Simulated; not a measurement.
# LiBr (SMILES [Li+].[Br-]): Born-Oppenheimer dynamics

The task is to watch the atoms for 30 steps of 0.75 fs, started with velocities for 1500 K and run at constant energy.

Computed with an electronic-structure code, Gaussian basis. Level: PBE0-D4/def2-SVP.

## 1. Where the work starts

The start, a pair relaxed at PBE0-D4: 2 atoms, charge 0, spin multiplicity 1.

Atoms are counted from 1 here; the program's logs count them from 0.

Bond lengths: Li1–Br2 2.172 Å.

As a file:

| atom | x (Å) | y (Å) | z (Å) |
| --- | --- | --- | --- |
| Li1 | 0.0000 | 0.0000 | -1.0858 |
| Br2 | 0.0000 | 0.0000 | 1.0858 |

## 2. Dynamics

Contents of md/in.yaml:

```yaml
crystal:
  periodic: [false, false, false]
  atoms:
    - {symbol: Li, position_ang: [0.000000, -0.000000, -1.085784]}
    - {symbol: Br, position_ang: [-0.000000, 0.000000, 1.085784]}
basis:
  gaussian: {orbitals: def2-SVP}
hamiltonian: {xc: pbe0, dispersion: d4}
md: {n_steps: 30, timestep: 0.75, temperature: 1500, ensemble: nve, seed: 40, initial_velocities: maxwell_boltzmann}
```

Command:

```console
$ dft run in.yaml --threads 2 --pin off --events-out ev --progress --plain --max-ram 5222MiB
```

What it wrote:

```text
Functional definition: PBE0
  name "PBE0"
  cite "Adamo & Barone, J. Chem. Phys. 110, 6158 (1999) doi:10.1063/1.478522"
  cite "Perdew, Burke & Ernzerhof, Phys. Rev. Lett. 77, 3865 (1996) doi:10.1103/PhysRevLett.77.3865"
  parent pbe
  parameter a = 0.25
  parameter kappa = 0.804
  parameter beta = 0.06672455060314922
  exchange = (1 - a)*pbe_x(kappa = kappa, mu = beta*pi^2/3) + a*exact_x
  correlation = pbe_c(beta = beta)
468 factors; integrals over basis functions are off by at most 3.0e-4 eV
mean field evaluation 1: about -70234.9249 eV, gradient 1.5e1 eV
mean field evaluation 2: about -70235.1710 eV, gradient 1.6e1 eV
mean field evaluation 4: about -70235.7273 eV, gradient 1.4e-1 eV
mean field evaluation 8: about -70235.7319 eV, gradient 9.7e-3 eV
mean field -70235.73187548 eV, -2581.1155389349 hartree, gradient 3.8e-6 eV, S^2 0.000000; 0 other end points of the search recorded, 0 dependent functions left out
the calculation of the forces begins
reference -70235.73193441 eV, -2581.1155411008 hartree; 19, 19 occupied and 22, 22 virtual orbitals, 468 factors
md step     0: t =     0.00 fs  T =  1500.0 K  F+E_penalty+E_count = -70235.74319635 eV  E_kin = 0.064630 eV  conserved = -70235.67856635 eV  (23 SCF iters)
these checks for a lower state are left out or cut short: starts, cluster_reference, orbital_swaps, neighbouring_geometries, increment
468 factors; integrals over basis functions are off by at most 2.9e-4 eV
mean field evaluation 16: about -70235.7321 eV, gradient 2.5e-1 eV
mean field -70235.73214692 eV, -2581.1155489103 hartree, gradient 4.6e-6 eV, S^2 0.000000; 0 other end points of the search recorded, 0 dependent functions left out
the calculation of the forces begins
reference -70235.73220523 eV, -2581.1155510530 hartree; 19, 19 occupied and 22, 22 virtual orbitals, 468 factors
md step     1: t =     0.75 fs  T =  1506.2 K  F+E_penalty+E_count = -70235.74346708 eV  E_kin = 0.064897 eV  conserved = -70235.67856978 eV  (22 SCF iters, 3 dispersion substeps)
these checks for a lower state are left out or cut short: starts, cluster_reference, orbital_swaps, neighbouring_geometries, increment
468 factors; integrals over basis functions are off by at most 2.9e-4 eV
mean field -70235.73153457 eV, -2581.1155264066 hartree, gradient 4.6e-6 eV, S^2 0.000000; 0 other end points of the search recorded, 0 dependent functions left out
the calculation of the forces begins
reference -70235.73159222 eV, -2581.1155285254 hartree; 19, 19 occupied and 22, 22 virtual orbitals, 468 factors
md step     2: t =     1.50 fs  T =  1491.9 K  F+E_penalty+E_count = -70235.74285402 eV  E_kin = 0.064282 eV  conserved = -70235.67857198 eV  (22 SCF iters, 3 dispersion substeps)
[... from here on, the SCF cycles and remarks between the steps are left out ...]
md step     3: t =     2.25 fs  T =  1456.7 K  F+E_penalty+E_count = -70235.74133709 eV  E_kin = 0.062765 eV  conserved = -70235.67857235 eV  (22 SCF iters, 3 dispersion substeps)
md step     4: t =     3.00 fs  T =  1400.7 K  F+E_penalty+E_count = -70235.73892321 eV  E_kin = 0.060352 eV  conserved = -70235.67857087 eV  (22 SCF iters, 3 dispersion substeps)
md step     5: t =     3.75 fs  T =  1324.8 K  F+E_penalty+E_count = -70235.73564848 eV  E_kin = 0.057081 eV  conserved = -70235.67856739 eV  (22 SCF iters, 3 dispersion substeps)
md step     6: t =     4.50 fs  T =  1230.5 K  F+E_penalty+E_count = -70235.73158040 eV  E_kin = 0.053019 eV  conserved = -70235.67856185 eV  (22 SCF iters, 3 dispersion substeps)
md step     7: t =     5.25 fs  T =  1120.2 K  F+E_penalty+E_count = -70235.72681853 eV  E_kin = 0.048264 eV  conserved = -70235.67855429 eV  (22 SCF iters, 3 dispersion substeps)
md step     8: t =     6.00 fs  T =   996.8 K  F+E_penalty+E_count = -70235.72149365 eV  E_kin = 0.042949 eV  conserved = -70235.67854485 eV  (22 SCF iters, 3 dispersion substeps)
md step     9: t =     6.75 fs  T =   864.1 K  F+E_penalty+E_count = -70235.71576525 eV  E_kin = 0.037231 eV  conserved = -70235.67853379 eV  (22 SCF iters, 3 dispersion substeps)
md step    10: t =     7.50 fs  T =   726.3 K  F+E_penalty+E_count = -70235.70981716 eV  E_kin = 0.031296 eV  conserved = -70235.67852146 eV  (21 SCF iters, 3 dispersion substeps)
md step    11: t =     8.25 fs  T =   588.2 K  F+E_penalty+E_count = -70235.70385165 eV  E_kin = 0.025343 eV  conserved = -70235.67850840 eV  (21 SCF iters, 3 dispersion substeps)
md step    12: t =     9.00 fs  T =   454.6 K  F+E_penalty+E_count = -70235.69808158 eV  E_kin = 0.019586 eV  conserved = -70235.67849516 eV  (21 SCF iters, 3 dispersion substeps)
md step    13: t =     9.75 fs  T =   330.5 K  F+E_penalty+E_count = -70235.69272152 eV  E_kin = 0.014239 eV  conserved = -70235.67848239 eV  (18 SCF iters, 3 dispersion substeps)
md step    14: t =    10.50 fs  T =   220.7 K  F+E_penalty+E_count = -70235.68797786 eV  E_kin = 0.009507 eV  conserved = -70235.67847073 eV  (18 SCF iters, 3 dispersion substeps)
md step    15: t =    11.25 fs  T =   129.5 K  F+E_penalty+E_count = -70235.68403859 eV  E_kin = 0.005578 eV  conserved = -70235.67846077 eV  (18 SCF iters, 3 dispersion substeps)
md step    16: t =    12.00 fs  T =    60.6 K  F+E_penalty+E_count = -70235.68106346 eV  E_kin = 0.002610 eV  conserved = -70235.67845310 eV  (18 SCF iters, 3 dispersion substeps)
md step    17: t =    12.75 fs  T =    16.9 K  F+E_penalty+E_count = -70235.67917524 eV  E_kin = 0.000727 eV  conserved = -70235.67844816 eV  (17 SCF iters, 3 dispersion substeps)
md step    18: t =    13.50 fs  T =     0.2 K  F+E_penalty+E_count = -70235.67845277 eV  E_kin = 0.000007 eV  conserved = -70235.67844625 eV  (17 SCF iters, 3 dispersion substeps)
md step    19: t =    14.25 fs  T =    11.1 K  F+E_penalty+E_count = -70235.67892641 eV  E_kin = 0.000479 eV  conserved = -70235.67844750 eV  (17 SCF iters, 3 dispersion substeps)
md step    20: t =    15.00 fs  T =    49.3 K  F+E_penalty+E_count = -70235.68057625 eV  E_kin = 0.002124 eV  conserved = -70235.67845183 eV  (17 SCF iters, 3 dispersion substeps)
md step    21: t =    15.75 fs  T =   113.1 K  F+E_penalty+E_count = -70235.68333327 eV  E_kin = 0.004874 eV  conserved = -70235.67845898 eV  (18 SCF iters, 3 dispersion substeps)
md step    22: t =    16.50 fs  T =   199.9 K  F+E_penalty+E_count = -70235.68708337 eV  E_kin = 0.008615 eV  conserved = -70235.67846853 eV  (24 SCF iters, 3 dispersion substeps)
md step    23: t =    17.25 fs  T =   306.2 K  F+E_penalty+E_count = -70235.69167384 eV  E_kin = 0.013194 eV  conserved = -70235.67847994 eV  (18 SCF iters, 3 dispersion substeps)
md step    24: t =    18.00 fs  T =   427.7 K  F+E_penalty+E_count = -70235.69692179 eV  E_kin = 0.018429 eV  conserved = -70235.67849259 eV  (18 SCF iters, 3 dispersion substeps)
md step    25: t =    18.75 fs  T =   559.8 K  F+E_penalty+E_count = -70235.70262385 eV  E_kin = 0.024118 eV  conserved = -70235.67850583 eV  (18 SCF iters, 3 dispersion substeps)
md step    26: t =    19.50 fs  T =   697.4 K  F+E_penalty+E_count = -70235.70856631 eV  E_kin = 0.030047 eV  conserved = -70235.67851900 eV  (21 SCF iters, 3 dispersion substeps)
md step    27: t =    20.25 fs  T =   835.6 K  F+E_penalty+E_count = -70235.71453521 eV  E_kin = 0.036004 eV  conserved = -70235.67853154 eV  (21 SCF iters, 3 dispersion substeps)
md step    28: t =    21.00 fs  T =   969.7 K  F+E_penalty+E_count = -70235.72032534 eV  E_kin = 0.041782 eV  conserved = -70235.67854289 eV  (21 SCF iters, 3 dispersion substeps)
md step    29: t =    21.75 fs  T =  1095.4 K  F+E_penalty+E_count = -70235.72574850 eV  E_kin = 0.047196 eV  conserved = -70235.67855269 eV  (21 SCF iters, 3 dispersion substeps)
these checks for a lower state are left out or cut short: starts, cluster_reference, orbital_swaps, neighbouring_geometries, increment
468 factors; integrals over basis functions are off by at most 2.8e-4 eV
mean field -70235.71932315 eV, -2581.1150776454 hartree, gradient 1.6e-5 eV, S^2 0.000000; 0 other end points of the search recorded, 0 dependent functions left out
the calculation of the forces begins
reference -70235.71937809 eV, -2581.1150796643 hartree; 19, 19 occupied and 22, 22 virtual orbitals, 468 factors
468 factors; integrals over basis functions are off by at most 2.8e-4 eV
mean field evaluation 224: about -70235.7193 eV, gradient 8.7e-4 eV
mean field -70235.71932315 eV, -2581.1150776454 hartree, gradient 1.6e-5 eV, S^2 0.000000; 1 other end points of the search recorded, 0 dependent functions left out
the calculation of the forces begins
reference -70235.71937809 eV, -2581.1150796643 hartree; 19, 19 occupied and 22, 22 virtual orbitals, 468 factors
md step    30: t =    22.50 fs  T =  1208.7 K  F+E_penalty+E_count = -70235.73063971 eV  E_kin = 0.052079 eV  conserved = -70235.67856066 eV  (24 SCF iters, 3 dispersion substeps)
Total energy: -70235.73069464 eV, -2581.1154955399 hartree
Atom 0 at     0.000000    -0.000000    -1.027504 Å, force    -0.000000    -0.000000    -0.485775 eV/Å
Atom 1 at     0.000000     0.000000     1.080722 Å, force    -0.000000     0.000000     0.485775 eV/Å
Dipole moment:     0.000000    -0.000000    -1.397751 e Å
```

Run time: 11 s. Hardware: 2 threads of Arm Neoverse V2, shared host.

## 3. Frames and traces

Step by step:

| time (fs) | T (K) | potential (meV) | potential + kinetic (meV) | Li1–Br2 (Å) |
| --- | --- | --- | --- | --- |
| 0.00 | 1500 | 0.0 | 0.0 | 2.172 |
| 0.75 | 1506 | -0.3 | 0.0 | 2.161 |
| 1.50 | 1492 | 0.3 | 0.0 | 2.151 |
| 2.25 | 1457 | 1.9 | 0.0 | 2.140 |
| 3.00 | 1401 | 4.3 | 0.0 | 2.130 |
| 3.75 | 1325 | 7.5 | 0.0 | 2.120 |
| 4.50 | 1231 | 11.6 | 0.0 | 2.110 |
| 5.25 | 1120 | 16.4 | 0.0 | 2.101 |
| 6.00 | 997 | 21.7 | 0.0 | 2.092 |
| 6.75 | 864 | 27.4 | 0.0 | 2.084 |
| 7.50 | 726 | 33.4 | 0.0 | 2.076 |
| 8.25 | 588 | 39.3 | 0.1 | 2.069 |
| 9.00 | 455 | 45.1 | 0.1 | 2.063 |
| 9.75 | 330 | 50.5 | 0.1 | 2.058 |
| 10.50 | 221 | 55.2 | 0.1 | 2.053 |
| 11.25 | 129 | 59.2 | 0.1 | 2.050 |
| 12.00 | 61 | 62.1 | 0.1 | 2.047 |
| 12.75 | 17 | 64.0 | 0.1 | 2.045 |
| 13.50 | 0 | 64.7 | 0.1 | 2.045 |
| 14.25 | 11 | 64.3 | 0.1 | 2.045 |
| 15.00 | 49 | 62.6 | 0.1 | 2.047 |
| 15.75 | 113 | 59.9 | 0.1 | 2.049 |
| 16.50 | 200 | 56.1 | 0.1 | 2.052 |
| 17.25 | 306 | 51.5 | 0.1 | 2.057 |
| 18.00 | 428 | 46.3 | 0.1 | 2.062 |
| 18.75 | 560 | 40.6 | 0.1 | 2.068 |
| 19.50 | 697 | 34.6 | 0.0 | 2.075 |
| 20.25 | 836 | 28.7 | 0.0 | 2.082 |
| 21.00 | 970 | 22.9 | 0.0 | 2.090 |
| 21.75 | 1095 | 17.4 | 0.0 | 2.099 |
| 22.50 | 1209 | 12.6 | 0.0 | 2.108 |

Energies count from the start.

Positions (Å) and forces (eV/Å) at 9.00 fs:

```xyz
2

Li    0.000    0.000   -0.986    0.000    0.000   -0.969
Br    0.000    0.000    1.077    0.000    0.000    0.969
```

Positions (Å) and forces (eV/Å) at 22.50 fs:

```xyz
2

Li    0.000    0.000   -1.028    0.000    0.000   -0.486
Br    0.000    0.000    1.081    0.000    0.000    0.486
```

## 4. Outcome

| quantity | value |
| --- | --- |
| length | 30 steps, 22.5 fs |
| temperature at the start | 1500 K |
| mean temperature, second half | 418 K |
| lowest and highest potential energy, from the first frame | 0 and 65 meV |
| largest change of potential + kinetic | 0.1 meV |

In words: With no thermostat the total energy should stay fixed; it holds within 0.1 meV, small beside the kinetic energy, so the time step serves. With 2 atoms the instant temperature spans 0 to 1506 K. The molecule keeps its bonds.
